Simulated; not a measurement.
# CH₇AlOSi: one molecule under many settings, part 2 of 2

Gaussian basis; the settings change from run to run. Earlier steps stand in the parts before.

## Step 7: r2SCAN0/cc-pVTZ

Set apart from the defaults: a point charge of 1.00 e beside it, D3(BJ) with three-body dispersion, the search for lower states set to light.

The input, in.yaml:

```yaml
crystal:
  periodic: [false, false, false]
  atoms:
    - {symbol: C, position_ang: [-0.476840, 1.797848, 0.213642]}
    - {symbol: Si, position_ang: [-0.936223, 0.076133, -0.325345]}
    - {symbol: O, position_ang: [0.273675, -0.965541, -0.007421]}
    - {symbol: Al, position_ang: [1.540586, -2.058132, 0.140100]}
    - {symbol: H, position_ang: [-0.269064, 1.829403, 1.285962]}
    - {symbol: H, position_ang: [0.408965, 2.152037, -0.319346]}
    - {symbol: H, position_ang: [-1.295531, 2.492720, 0.006952]}
    - {symbol: H, position_ang: [-1.230010, 0.066095, -1.786657]}
    - {symbol: H, position_ang: [-2.163166, -0.369431, 0.392899]}
    - {symbol: H, position_ang: [2.471255, -2.303190, -1.113502]}
    - {symbol: H, position_ang: [1.741751, -2.774842, 1.533416]}
basis:
  gaussian: {orbitals: cc-pVTZ, point_charges: [{charge: 1.00, position_ang: [5.417, 0.356, -0.271]}]}
hamiltonian: {xc: {name: r2SCAN0}, dispersion: d3bjatm}
scf: {lower_state_search: light}
```

Command:

```bash
$ dft run in.yaml --threads 2 --pin off --events-out ev --progress --plain --max-ram 4352MiB
```

Standard output, shortened:

```text
Functional definition: r2SCAN0
  name "r2SCAN0"
  cite "Bursch, Neugebauer, Ehlert & Grimme, J. Chem. Phys. 156, 134105 (2022) doi:10.1063/5.0086040"
  cite "Furness, Kaplan, Ning, Perdew & Sun, J. Phys. Chem. Lett. 11, 8208 (2020) doi:10.1021/acs.jpclett.0c02405"
  cite "Furness, Kaplan, Ning, Perdew & Sun, J. Phys. Chem. Lett. 11, 9248 (2020) doi:10.1021/acs.jpclett.0c03077"
  parent r2scan
[...]
1329 factors; their error is unknown
[...]
mean field -17673.28161992 eV, -649.4811201515 hartree, gradient 2.0e-5 eV, S^2 0.000000; 0 other end points of the search recorded, 0 dependent functions left out
reference -17673.28163320 eV, -649.4811206394 hartree; 24, 24 occupied and 202, 202 virtual orbitals, 1329 factors
Total energy: -17673.34965865 eV, -649.4836205286 hartree
```

Run time: 21 s. Hardware: 2 threads of AMD EPYC, shared host; peak memory 0.43 GiB.

## Step 8: wPBEh/aug-cc-pVDZ

This run has atoms shaken by 0.03 Å, a point charge of 2.00 e beside it.

The input, in.yaml:

```yaml
crystal:
  periodic: [false, false, false]
  atoms:
    - {symbol: C, position_ang: [-0.434323, 1.806892, 0.105434]}
    - {symbol: Si, position_ang: [-0.903380, 0.045834, -0.276655]}
    - {symbol: O, position_ang: [0.234776, -0.949733, -0.021038]}
    - {symbol: Al, position_ang: [1.488427, -2.003125, 0.138001]}
    - {symbol: H, position_ang: [-0.303627, 1.801069, 1.313215]}
    - {symbol: H, position_ang: [0.379976, 2.218477, -0.342119]}
    - {symbol: H, position_ang: [-1.259786, 2.472613, 0.038778]}
    - {symbol: H, position_ang: [-1.231843, 0.075277, -1.746073]}
    - {symbol: H, position_ang: [-2.162016, -0.342413, 0.374500]}
    - {symbol: H, position_ang: [2.499186, -2.333480, -1.108541]}
    - {symbol: H, position_ang: [1.751234, -2.736428, 1.542680]}
basis:
  gaussian: {orbitals: aug-cc-pVDZ, point_charges: [{charge: 2.00, position_ang: [5.873, -0.894, 0.376]}]}
hamiltonian: {xc: {name: wPBEh}}
```

Launched as before.

Standard output, shortened:

```text
Functional definition: wPBEh
  name "wPBEh"
  cite "Heyd, Scuseria & Ernzerhof, J. Chem. Phys. 118, 8207 (2003) doi:10.1063/1.1564060"
  cite "Krukau, Vydrov, Izmaylov & Scuseria, J. Chem. Phys. 125, 224106 (2006) doi:10.1063/1.2404663"
  cite "Heyd & Scuseria, J. Chem. Phys. 120, 7274 (2004) doi:10.1063/1.1668634"
  cite "Ernzerhof & Perdew, J. Chem. Phys. 109, 3313 (1998) doi:10.1063/1.476928"
  cite "Perdew, Burke & Ernzerhof, Phys. Rev. Lett. 77, 3865 (1996) doi:10.1103/PhysRevLett.77.3865"
  parent pbe
[...]
1560 factors; their error is unknown
245 factors; integrals over basis functions are off by at most 1.0e-6 eV
[...]
mean field -17665.47669445 eV, -649.1942944310 hartree, gradient 1.2e-5 eV, S^2 0.000000; 1 other end points of the search recorded, 0 dependent functions left out
reference -17665.47683039 eV, -649.1942994266 hartree; 24, 24 occupied and 139, 139 virtual orbitals, 1560 factors
Total energy: -17665.47683039 eV, -649.1942994266 hartree
```

Wall time 38 s (2 threads of AMD EPYC, shared host); peak memory 0.51 GiB.

## Step 9: revPBE0/def2-mTZVP

This run has charge +1, multiplicity 2, restricted open-shell orbitals, D3(BJ) with three-body dispersion.

The input, in.yaml:

```yaml
crystal:
  periodic: [false, false, false]
  atoms:
    - {symbol: C, position_ang: [-0.476840, 1.797848, 0.213642]}
    - {symbol: Si, position_ang: [-0.936223, 0.076133, -0.325345]}
    - {symbol: O, position_ang: [0.273675, -0.965541, -0.007421]}
    - {symbol: Al, position_ang: [1.540586, -2.058132, 0.140100]}
    - {symbol: H, position_ang: [-0.269064, 1.829403, 1.285962]}
    - {symbol: H, position_ang: [0.408965, 2.152037, -0.319346]}
    - {symbol: H, position_ang: [-1.295531, 2.492720, 0.006952]}
    - {symbol: H, position_ang: [-1.230010, 0.066095, -1.786657]}
    - {symbol: H, position_ang: [-2.163166, -0.369431, 0.392899]}
    - {symbol: H, position_ang: [2.471255, -2.303190, -1.113502]}
    - {symbol: H, position_ang: [1.741751, -2.774842, 1.533416]}
basis:
  gaussian: {orbitals: def2-mTZVP}
total_charge: 1
magnetization: {spin_polarized: false, initial_magnetization: 1}
hamiltonian: {xc: {name: revPBE0}, dispersion: d3bjatm}
output: {forces: true}
```

Same command.

Standard output, shortened:

```text
Functional definition: revPBE0
  name "revPBE0"
  cite "Zhang & Yang, Phys. Rev. Lett. 80, 890 (1998) doi:10.1103/PhysRevLett.80.890"
  cite "Adamo & Barone, J. Chem. Phys. 110, 6158 (1999) doi:10.1063/1.478522"
  cite "Perdew, Burke & Ernzerhof, Phys. Rev. Lett. 77, 3865 (1996) doi:10.1103/PhysRevLett.77.3865"
[...]
1015 factors; integrals over basis functions are off by at most 1.1e-3 eV
[...]
mean field -17661.90987388 eV, -649.0632161926 hartree, gradient 1.0e-5 eV, S^2 0.750000; 5 other end points of the search recorded, 0 dependent functions left out
[...]
reference -17661.90992415 eV, -649.0632180399 hartree; 24, 23 occupied and 84, 85 virtual orbitals, 1015 factors
Total energy: -17662.33417580 eV, -649.0788090007 hartree
Atom 0 at    -0.476840     1.797848     0.213642 Å, force     0.033064    -0.226068    -0.302208 eV/Å
Atom 1 at    -0.936223     0.076133    -0.325345 Å, force    -0.396332     1.845257     0.943673 eV/Å
Atom 2 at     0.273675    -0.965541    -0.007421 Å, force     0.104662    -0.453978    -0.308549 eV/Å
Atom 3 at     1.540586    -2.058132     0.140100 Å, force     0.342996    -0.363523     0.193314 eV/Å
Atom 4 at    -0.269064     1.829403     1.285962 Å, force     0.007767    -0.024454     0.054862 eV/Å
Atom 5 at     0.408965     2.152037    -0.319346 Å, force     0.005511     0.119687     0.043300 eV/Å
Atom 6 at    -1.295531     2.492720     0.006952 Å, force     0.012421    -0.005047    -0.011878 eV/Å
Atom 7 at    -1.230010     0.066095    -1.786657 Å, force    -0.026479    -0.356481    -0.469602 eV/Å
Atom 8 at    -2.163166    -0.369431     0.392899 Å, force    -0.190506    -0.469032    -0.109652 eV/Å
Atom 9 at     2.471255    -2.303190    -1.113502 Å, force     0.116868     0.015023    -0.316073 eV/Å
Atom 10 at     1.741751    -2.774842     1.533416 Å, force    -0.009973    -0.081385     0.282815 eV/Å
Dipole moment:     0.364126    -0.496566    -0.051305 e Å
```

It took 48 s on 2 threads of AMD EPYC, shared host; peak memory 0.34 GiB.

Largest force 2.110 eV/Å.

## Step 10: PBEsol/def2-TZVP

Set apart from the defaults: charge -1, multiplicity 2, restricted open-shell orbitals, atoms shaken by 0.08 Å, D3(BJ) dispersion.

The input, in.yaml:

```yaml
crystal:
  periodic: [false, false, false]
  atoms:
    - {symbol: C, position_ang: [-0.506240, 1.802646, 0.281291]}
    - {symbol: Si, position_ang: [-1.062324, 0.059106, -0.409342]}
    - {symbol: O, position_ang: [0.314316, -0.890602, 0.044690]}
    - {symbol: Al, position_ang: [1.386585, -2.185105, 0.092713]}
    - {symbol: H, position_ang: [-0.266998, 1.862526, 1.212599]}
    - {symbol: H, position_ang: [0.344299, 2.130016, -0.308254]}
    - {symbol: H, position_ang: [-1.350493, 2.487942, -0.120141]}
    - {symbol: H, position_ang: [-1.259051, 0.171229, -1.711139]}
    - {symbol: H, position_ang: [-2.115265, -0.342315, 0.409618]}
    - {symbol: H, position_ang: [2.411264, -2.280639, -0.978878]}
    - {symbol: H, position_ang: [1.830165, -2.878698, 1.570532]}
basis:
  gaussian: {orbitals: def2-TZVP}
total_charge: -1
magnetization: {spin_polarized: false, initial_magnetization: 1}
hamiltonian: {xc: {name: PBEsol}, dispersion: d3bj}
output: {forces: true}
```

Same command.

Standard output, shortened:

```text
Functional definition: PBEsol
  name "PBEsol"
  cite "Perdew et al., Phys. Rev. Lett. 100, 136406 (2008) doi:10.1103/PhysRevLett.100.136406"
  cite "Perdew, Burke & Ernzerhof, Phys. Rev. Lett. 77, 3865 (1996) doi:10.1103/PhysRevLett.77.3865"
  parent pbesol
[...]
1150 factors; their error is unknown
[...]
mean field -17623.23946783 eV, -647.6421049819 hartree, gradient 1.4e-5 eV, S^2 0.750000; 7 other end points of the search recorded, 0 dependent functions left out
[...]
reference -17623.23952148 eV, -647.6421069535 hartree; 25, 24 occupied and 153, 154 virtual orbitals, 1150 factors
Total energy: -17623.32582913 eV, -647.6452787014 hartree
Atom 0 at    -0.506240     1.802646     0.281291 Å, force    -3.380611    -0.370162    -7.985237 eV/Å
Atom 1 at    -1.062324     0.059106    -0.409342 Å, force     6.367478    -0.396941     5.511286 eV/Å
Atom 2 at     0.314316    -0.890602     0.044690 Å, force    -3.257075     2.917607    -0.908302 eV/Å
Atom 3 at     1.386585    -2.185105     0.092713 Å, force    -0.772106    -2.312498     1.458954 eV/Å
Atom 4 at    -0.266998     1.862526     1.212599 Å, force     1.037921     0.365892     6.351682 eV/Å
Atom 5 at     0.344299     2.130016    -0.308254 Å, force     0.621453    -0.018861    -0.375556 eV/Å
Atom 6 at    -1.350493     2.487942    -0.120141 Å, force     0.886254    -0.376838     1.146564 eV/Å
Atom 7 at    -1.259051     0.171229    -1.711139 Å, force    -0.942286     0.247009    -4.390567 eV/Å
Atom 8 at    -2.115265    -0.342315     0.409618 Å, force    -2.134355    -0.743512     0.887432 eV/Å
Atom 9 at     2.411264    -2.280639    -0.978878 Å, force     1.616061     0.159777    -1.416006 eV/Å
Atom 10 at     1.830165    -2.878698     1.570532 Å, force    -0.042737     0.528526    -0.280250 eV/Å
Dipole moment:    -1.052843     1.638416    -0.216806 e Å
```

Wall time 47 s (2 threads of AMD EPYC, shared host); peak memory 0.32 GiB.

Largest force 8.679 eV/Å.

## Step 11: The runs in one table

| level | charge | multiplicity | geometry | functions | energy (eV) | time |
| --- | --- | --- | --- | --- | --- | --- |
| wB97X-V/def2-TZVPP | 0 | 1 | shaken | 244 | -17664.828 | 43 s |
| r2SCANh/STO-3G | 0 | 1 | relaxed | 35 | -17459.153 | 5.5 s |
| CAM-B3LYP/STO-3G | 0 | 1 | relaxed | 35 | -17459.157 | 3.5 s |
| B97M-V/6-31++G** | 0 | 1 | relaxed | 126 | -17670.566 | 26 s |
| revPBE/aug-cc-pVDZ | 0 | 1 | shaken | 163 | -17670.217 | 12 s |
| r2SCAN0/cc-pVTZ | 0 | 1 | relaxed, point charge | 226 | -17673.350 | 21 s |
| wPBEh/aug-cc-pVDZ | 0 | 1 | shaken, point charge | 163 | -17665.477 | 38 s |
| revPBE0/def2-mTZVP | 1 | 2 | relaxed | 108 | -17662.334 | 48 s |
| PBEsol/def2-TZVP | -1 | 2 | shaken | 178 | -17623.326 | 47 s |

## Step 12: Outcome

This closing draws on all 2 parts.

| quantity | value |
| --- | --- |
| runs | 9 |
| quickest | CAM-B3LYP/STO-3G, 3.5 s |
| slowest | revPBE0/def2-mTZVP, 48 s |
| spread of total energies, same state and geometry | 211.4 eV |
| dipole, same state and geometry | 0.19 to 0.75 D |

In words: revPBE0/def2-mTZVP took 13 times as long as CAM-B3LYP/STO-3G. The jobs differ in tasks and options as well as level. The totals spread over 211 eV; they can't be compared across methods or bases. At the PBE0-D4/def2-TZVP geometry and in the same state, runs without warnings or point charges leave forces up to 2.04 eV/Å (CAM-B3LYP/STO-3G), against 33.7 eV/Å where the atoms were moved.
